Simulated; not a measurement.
# NbIr3: response to strain

Aim: deform NbIr3 (equal xx and yy strain of +1 %) and compute stress, forces and field gradients with LAPW, PAW and all-electron datasets made for the crystal.

Computed with an electronic-structure code (DFT LDA, scalar-relativistic, unless a step's input says otherwise).

## Step 1: The starting structure

The structure is cubic, space group Pm-3m (No. 221). Conventional cell: a = 3.890 Å, b = 3.890 Å, c = 3.890 Å, α = 90.00°, β = 90.00°, γ = 90.00°. Around Nb (site symmetry m-3m) lie 12 Ir at 2.75 Å. Ir (site symmetry 4/mmm) has 4 Nb at 2.75 Å and 8 Ir at 2.75 Å in its first shell of neighbours.

Structure file:

```cif
data_structure
_symmetry_space_group_name_H-M 'Pm-3m'
_symmetry_Int_Tables_number 221
_cell_length_a 3.8900
_cell_length_b 3.8900
_cell_length_c 3.8900
_cell_angle_alpha 90.000
_cell_angle_beta 90.000
_cell_angle_gamma 90.000
_cell_volume 58.86
loop_
_atom_site_label
_atom_site_type_symbol
_atom_site_symmetry_multiplicity
_atom_site_Wyckoff_symbol
_atom_site_fract_x
_atom_site_fract_y
_atom_site_fract_z
_atom_site_occupancy
Nb1 Nb 1 a 0.00000 0.00000 0.00000 1
Ir1 Ir 3 c 0.00000 0.50000 0.50000 1
```

The file gives the conventional cell by its symmetry; the runs use the cell typed in the input.

Atoms are numbered in the order of the input: Nb1, Ir2, Ir3, Ir4.

## Step 2: After the deformation

Space group Pm-3m before, P4/mmm after.

## Step 3: LAPW, all electrons

File input.yaml:

```yaml
crystal:
  lattice:
    - [3.9289, 0.0, 0.0]
    - [0.0, 3.9289, 0.0]
    - [0.0, 0.0, 3.89]
  atoms:
    - { symbol: Nb, position: [0.0, 0.0, 0.0] }
    - { symbol: Ir, position: [0.0, 0.5, 0.5] }
    - { symbol: Ir, position: [0.5, 0.0, 0.5] }
    - { symbol: Ir, position: [0.5, 0.5, 0.0] }
kpoints:
  mp_grid: { grid: [9, 9, 9] }
  band_path:
    path:
      - [0.0, 0.0, 0.0]
      - [0.0, 0.5, 0.0]
      - [0.5, 0.5, 0.0]
      - [0.0, 0.0, 0.0]
      - [0.0, 0.0, 0.5]
      - [0.0, 0.5, 0.5]
      - [0.5, 0.5, 0.5]
      - [0.0, 0.0, 0.5]
      - [0.0, 0.5, 0.0]
    npoints: 5
scf:
  occupations: { method: fermi_dirac, width: 0.03 }
hamiltonian:
  xc: lda
  pseudopotentials: { kind: all_electron, lapw: { basis_error: 0.001 } }
output:
  forces: true
  stress: true
  eigenvalues: true
```

Started as:

```console
dft run input.yaml --threads 1 --pin off --max-ram 4096MiB --backend cpu --events-out ev --progress --plain --runs-dir out
```

Standard output, shortened:

```text
LAPW: plane waves up to 8.428 Å⁻¹, error target 1.0e-3 eV per atom; small_component_spin mean_spin; Nb in spheres of 1.382 Å, 29 of its electrons in bands, Dirac shells []; Ir in spheres of 1.382 Å, 41 of its electrons in bands, Dirac shells []
[...]
Pseudopotentials: kind: all_electron
Pseudopotential: Nb, LAPW, valence charge 29, Koelling and Harmon's equation, gaussian nucleus
Pseudopotential: Ir, LAPW, valence charge 41, Koelling and Harmon's equation, gaussian nucleus
Functional definition: SPW92
[...]
Crystal: 4 atoms, lattice volume = 60.047 Å³
Basis set: ecut = 270.62906769454116 eV, 619 PW (Γ), exchange–correlation at level 2
Bands: 92, of which v1, the nominal top of the filled ones, is band 76 counted from 1 (75 counted from 0)
Symmetry: 16 space group operations
Space group: P4/mmm (ITA 123), of the structure as read, at distance tolerance 3.9e-5 Å
k-points: 75 of 729
[...]
SCF iter   1: F=—  HF=-1558103.529548 eV  |F-HF|=—  |Δ(HF+E_count)|=         —  Δρ=6.32e-2  dr2=4.95e0  ethr=3.25e-3  ⟨swp⟩=2.0  Hψ=41909  notcnv=0
[...]
the basis was enlarged: its passes take 1.4 MiB over the memory plan, 1 of 1 planned eigensolver slots
[...]
SCF iter  11: F=-1558101.303830 eV  HF=-1558101.303830 eV  |F-HF|=5.47e-8  |Δ(HF+E_count)|=   1.00e-7  Δρ=8.51e-6  dr2=4.72e-8  ethr=4.20e-10  ⟨swp⟩=2.0  Hψ=20230  notcnv=0
[...]
NSCF: frozen V_eff on 41 k-points
SCF converged after 11 iterations
Free energy (F): -1558101.303830 eV
[...]
E sigma→0 (E₀):  -1558101.301804 eV
Entropy (-TS):   -0.004052 eV (-1.013 meV/atom)
Fermi energy:    28.175842 eV
[...]
--- Forces (eV/Å), atoms counted from 1 ---
  atom   1  Nb    -0.00000000     0.00000000     0.00000000
  atom   2  Ir     0.00000000     0.00000000     0.00000000
  atom   3  Ir    -0.00000000    -0.00000000    -0.00000000
  atom   4  Ir     0.00000000    -0.00000000    -0.00000000
[...]
--- Stress (GPa, compression-positive) ---
      -14.769060      -0.000000      -0.000000
       -0.000000     -14.769060      -0.000000
       -0.000000      -0.000000     -11.757727
  P = ⅓ Tr σ = -13.7653 GPa (-137.653 kbar)
--- Band table (eV; the first three rows and the last of 75) ---
[...]
```

Run time: 3.6 min. Hardware: 1 thread of Arm Neoverse V2, shared host; peak memory 1.1 GiB.

Read from it: pressure -13.77 GPa; no gap.

## Step 4: PAW with frozen cores

File input.yaml:

```yaml
crystal:
  lattice:
    - [3.9289, 0.0, 0.0]
    - [0.0, 3.9289, 0.0]
    - [0.0, 0.0, 3.89]
  atoms:
    - { symbol: Nb, position: [0.0, 0.0, 0.0] }
    - { symbol: Ir, position: [0.0, 0.5, 0.5] }
    - { symbol: Ir, position: [0.5, 0.0, 0.5] }
    - { symbol: Ir, position: [0.5, 0.5, 0.0] }
kpoints:
  mp_grid: { grid: [9, 9, 9] }
scf:
  occupations: { method: fermi_dirac, width: 0.03 }
hamiltonian:
  xc: lda
  pseudopotentials: { kind: paw }
output:
  forces: true
  stress: true
  eigenvalues: true
  efg: { contact_densities: true }
  write_density: true
  write_potential: true
  elf: true
  volumetric_format: npy
```

Started as:

```console
dft run input.yaml --threads 1 --pin off --max-ram 4096MiB --backend cpu --events-out ev --progress --plain --runs-dir out
```

Standard output, shortened:

```text
Nb, Ir: output.efg is read without spin–orbit coupling, which moves field gradients at and beside such atoms by some per cent and up to a factor of two; PAW files take it under magnetization.noncollinear and magnetization.spin_orbit
[...]
Pseudopotentials: kind: paw
Pseudopotential: Nb, paw, valence charge 13, recommended cutoff 420 eV (normal)
Pseudopotential: Ir, paw, valence charge 17, recommended cutoff 420 eV (normal)
[... 1 set-up line as earlier in the session ...]
[...]
Crystal: 4 atoms, lattice volume = 60.047 Å³
Basis set: ecut = 420 eV, 1189 PW (Γ)
Bands: 39, of which v1, the nominal top of the filled ones, is band 32 counted from 1 (31 counted from 0)
[... 2 set-up lines as earlier in the session ...]
k-points: 75 of 729
[...]
--- Stress (GPa, compression-positive) ---
      -14.792975      -0.000000      -0.000000
       -0.000000     -14.792975      -0.000000
       -0.000000      -0.000000     -11.781060
  P = ⅓ Tr σ = -13.7890 GPa (-137.890 kbar)
--- PAW observables at the nuclei: V_zz in 10²¹ V/m², potentials from the cell's mean, atoms counted from 1 ---
  atom   1  Nb V_zz =    +0.022622   η = 0.0000   by run symmetry: allowed
            electrostatic potential = -6152.446167 V   contact ρ = 538588.780919 e/Å³
  atom   2  Ir V_zz =    +1.278592   η = 0.5607   by run symmetry: allowed
            electrostatic potential = -15795.380196 V   contact ρ = 11123801.022094 e/Å³
  atom   3  Ir V_zz =    +1.278592   η = 0.5607   by run symmetry: allowed
            electrostatic potential = -15795.380196 V   contact ρ = 11123801.022094 e/Å³
  atom   4  Ir V_zz =    -0.945444   η = 0.0000   by run symmetry: allowed
            electrostatic potential = -15795.400867 V   contact ρ = 11123798.684720 e/Å³
--- Band table (eV; the first three rows and the last of 75) ---
[...]
```

It took 12 s on 1 thread of Arm Neoverse V2, shared host; peak memory 0.47 GiB.

In short: pressure -13.79 GPa; no gap; Vzz Nb1 0.02 (η = 0.00), Ir2 1.28 (η = 0.56), Ir4 -0.95 (η = 0.00) (10²¹ V/m²).

Density in a lattice plane of the grid's cell (edges 3.93 and 3.89 Å, at 0.000 of the third edge), which holds Nb and Ir.

Ten even steps from ' ' (0.18 e/Å³) to '@' (9.03 e/Å³):
```
++++++==::..                          ..::==++++
++++==--..                              ..--==++
----::....                              ....::--
......                                      ....
                                                
                  ....::::::....                
                ..::==++++++==::..              
              ..::==**%%%%%%**==::..            
              ..--**%%@@@@@@%%**--..            
              ::==##@@@@@@@@@@##==::            
              ..--**%%@@@@@@%%**--..            
              ..::==**%%%%%%**==::..            
                ..::==++++++==::..              
                  ....::::::....                
                                                
......                                      ....
----::....                              ....::--
++++==--..                              ..--==++
++++++==::..                          ..::==++++
==++++==--..                          ..--==++++
```
Columns run along the first of these edges and rows up along the second, over one cell in 24 and 20 even steps from the bottom left corner. Atoms in the plane (fractional): Nb at (0.00, 0.00), Ir at (0.50, 0.50).

ELF in the same plane.

Ten even steps from '0' (0.05) to '9' (0.77):
```
358986211122222111268985
899984111223332211148999
999853123333333332135899
776432234433333443223467
222122344444444444322122
001123444566666544432110
111234446788888764443211
122333457888888875433322
222333467886568876433322
222333467875357876433322
222333467886568876433322
122333457888888875433322
111234446788888764443211
001123444566666544432110
222122344444444444322122
776432234433333443223467
999853123333333332135899
899984111223332211148999
358986211122222111268985
026996211122222111269962
```
Columns run along the first of these edges and rows up along the second, over one cell in 24 and 20 even steps from the bottom left corner. Atoms in the plane (fractional): Nb at (0.00, 0.00), Ir at (0.50, 0.50).

Both are smooth fields of the valence electrons: close to the nuclei they are not physical.

## Step 5: Datasets made for this crystal

input.yaml: that of step 4 with these lines changed.

```diff
@@ -16,3 +16,3 @@
   xc: lda
-  pseudopotentials: { kind: paw }
+  pseudopotentials: { kind: all_electron, datasets: crystal }
 output:
@@ -22,5 +22 @@
   efg: { contact_densities: true }
-  write_density: true
-  write_potential: true
-  elf: true
-  volumetric_format: npy
```

Started as:

```console
dft run input.yaml --threads 1 --pin off --max-ram 4096MiB --backend cpu --events-out ev --progress --plain --runs-dir out
```

Standard output, shortened:

```text
[...]
band count auto-derived: 41 (N_el = 64.0; filled up to band 32; 39 by the electrons, moments and atoms)
Nb, Ir: output.efg is read without spin–orbit coupling, which moves field gradients at and beside such atoms by some per cent and up to a factor of two; PAW files take it under magnetization.noncollinear and magnetization.spin_orbit
[...]
[... 1 set-up line as earlier in the session ...]
Pseudopotential: Nb, paw, valence charge 13, recommended cutoff 260 eV (normal), Koelling and Harmon's equation, gaussian nucleus
Pseudopotential: Ir, paw, valence charge 17, recommended cutoff 260 eV (normal), Koelling and Harmon's equation, gaussian nucleus
[... 1 set-up line as earlier in the session ...]
[...]
Crystal: 4 atoms, lattice volume = 60.047 Å³
Basis set: ecut = 260 eV, 587 PW (Γ)
Bands: 41, of which v1, the nominal top of the filled ones, is band 32 counted from 1 (31 counted from 0)
[...]
--- Stress (GPa, compression-positive) ---
      -14.768895      -0.000000      -0.000000
       -0.000000     -14.768895      -0.000000
       -0.000000      -0.000000     -11.757643
  P = ⅓ Tr σ = -13.7651 GPa (-137.651 kbar)
--- PAW observables at the nuclei: V_zz in 10²¹ V/m², potentials from the cell's mean, atoms counted from 1 ---
  atom   1  Nb V_zz =    +0.025609   η = 0.0000   by run symmetry: allowed
            electrostatic potential = -6148.411625 V   contact ρ = 538637.722125 e/Å³
  atom   2  Ir V_zz =    +1.307416   η = 0.6311   by run symmetry: allowed
            electrostatic potential = -15788.967809 V   contact ρ = 11117225.055408 e/Å³
  atom   3  Ir V_zz =    +1.307416   η = 0.6311   by run symmetry: allowed
            electrostatic potential = -15788.967809 V   contact ρ = 11117225.055434 e/Å³
  atom   4  Ir V_zz =    -1.010552   η = 0.0000   by run symmetry: allowed
            electrostatic potential = -15788.987485 V   contact ρ = 11117222.697449 e/Å³
--- Band table (eV; the first three rows and the last of 75) ---
[...]
```

Wall time 44 s (1 thread of Arm Neoverse V2, shared host); peak memory 1 GiB.

This run gives: pressure -13.77 GPa; no gap; Vzz Nb1 0.03 (η = 0.00), Ir2 1.31 (η = 0.63), Ir4 -1.01 (η = 0.00) (10²¹ V/m²).

## Step 6: Stress and forces compared

Stress (GPa, compression positive):

```csv
method,xx,yy,zz,yz,xz,xy
LAPW,-14.77,-14.77,-11.76,0.00,0.00,0.00
PAW,-14.79,-14.79,-11.78,0.00,0.00,0.00
crystal datasets,-14.77,-14.77,-11.76,0.00,0.00,0.00
```

| method | pressure (GPa) | Vzz Nb1 (10²¹ V/m²) | Vzz Ir2 (10²¹ V/m²) | Vzz Ir4 (10²¹ V/m²) | SCF cycles, by the record's count |
| --- | --- | --- | --- | --- | --- |
| LAPW | -13.77 | – | – | – | 11 |
| PAW | -13.79 | 0.02 | 1.28 | -0.95 | 6 |
| crystal datasets | -13.77 | 0.03 | 1.31 | -1.01 | 11 |

## Step 7: What came out

```
                                 quantity                                                 value
                                 pressure  LAPW -13.77, PAW -13.79, crystal datasets -13.77 GPa
largest shear or deviatoric stress (LAPW)                                              2.01 GPa
```

In words: The largest part of the stress beyond the pressure is 2.01 GPa in size, in the zz component; the atoms are carried along and not relaxed. No run of the undeformed cell stands beside it, so pressure and stress hold what the given cell had before the change, as far as its symmetry allows. PAW: stress within 0.03 GPa of LAPW. Crystal datasets: stress within 0.01 GPa of LAPW. Spin-orbit coupling is left out, though the cell holds Ir; in elements this heavy it can shift bands and gaps by tenths of an eV.
